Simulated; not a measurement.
Wanted: the native input for a run.

* Task: single point
* Functional: PBEsol
* Potentials or basis: all-electron LAPW, scalar-relativistic
* Cutoff: 301 eV (chosen from the basis error)
* Basis error allowed: 0.001 eV/atom
* k mesh: 10 × 10 × 10
* Occupations: fermi-dirac, width 0.05 eV
* Spin: no spin polarisation

Crystal: ZrNbCN.

```xyz
4
Lattice="1.6140 0.9318 5.3024 -1.6140 0.9318 5.3024 0.0000 -1.8637 5.3024" Properties=species:S:1:pos:R:3 pbc="T T T"
Nb   -0.0177    0.0007    4.0374
Zr    0.0287   -0.0047   11.8594
N    -0.0407    0.0091    8.0530
C     0.0165   -0.0173   15.8879
```

The cell comes from a database or a generator and needn't be the stable form of this composition.

The cell isn't the ideal one: atoms moved at random, drawn with an rms of 0.05 Å.

One way to write it, as run:

input.yaml

```yaml
crystal:
  lattice:
    - [1.6140109774, 0.9318496723, 5.3024088658]
    - [-1.6140109774, 0.9318496723, 5.3024088658]
    - [0.0, -1.8636993446, 5.3024088658]
  atoms:
    - { symbol: Nb, position: [0.248452, 0.2594, 0.253577] }
    - { symbol: Zr, position: [0.753576, 0.735802, 0.747226] }
    - { symbol: "N", position: [0.495266, 0.520509, 0.502978] }
    - { symbol: C, position: [1.000802, 0.990602, 1.00496] }
kpoints:
  mp_grid: { grid: [10, 10, 10] }
scf:
  occupations: { method: fermi_dirac, width: 0.05 }
hamiltonian:
  xc: pbesol
  pseudopotentials: { kind: all_electron, lapw: { basis_error: 0.001 } }
output:
  forces: true
  stress: true
  eigenvalues: true
  populations: true
```

Potentials or basis: all-electron LAPW, scalar-relativistic.

Launch:

```bash
$ dft run input.yaml --threads 2 --pin off --max-ram 8192MiB --backend cpu --events-out ev --progress --plain --runs-dir out
```

It gave:

```json
{"Pressure": "-9.8 GPa", "Largest force": "1.110 eV/Å", "Band gap on the k mesh": "none (metal or under the smearing width)", "Loewdin charges": "Nb +0.75; Zr +0.77; N -0.72; C -0.69 e"}
```

It took 6.6 min on 2 threads of AMD EPYC 7R43 64-Core Processor (Zen 3), on a shared host, peak memory 2.4 GiB.
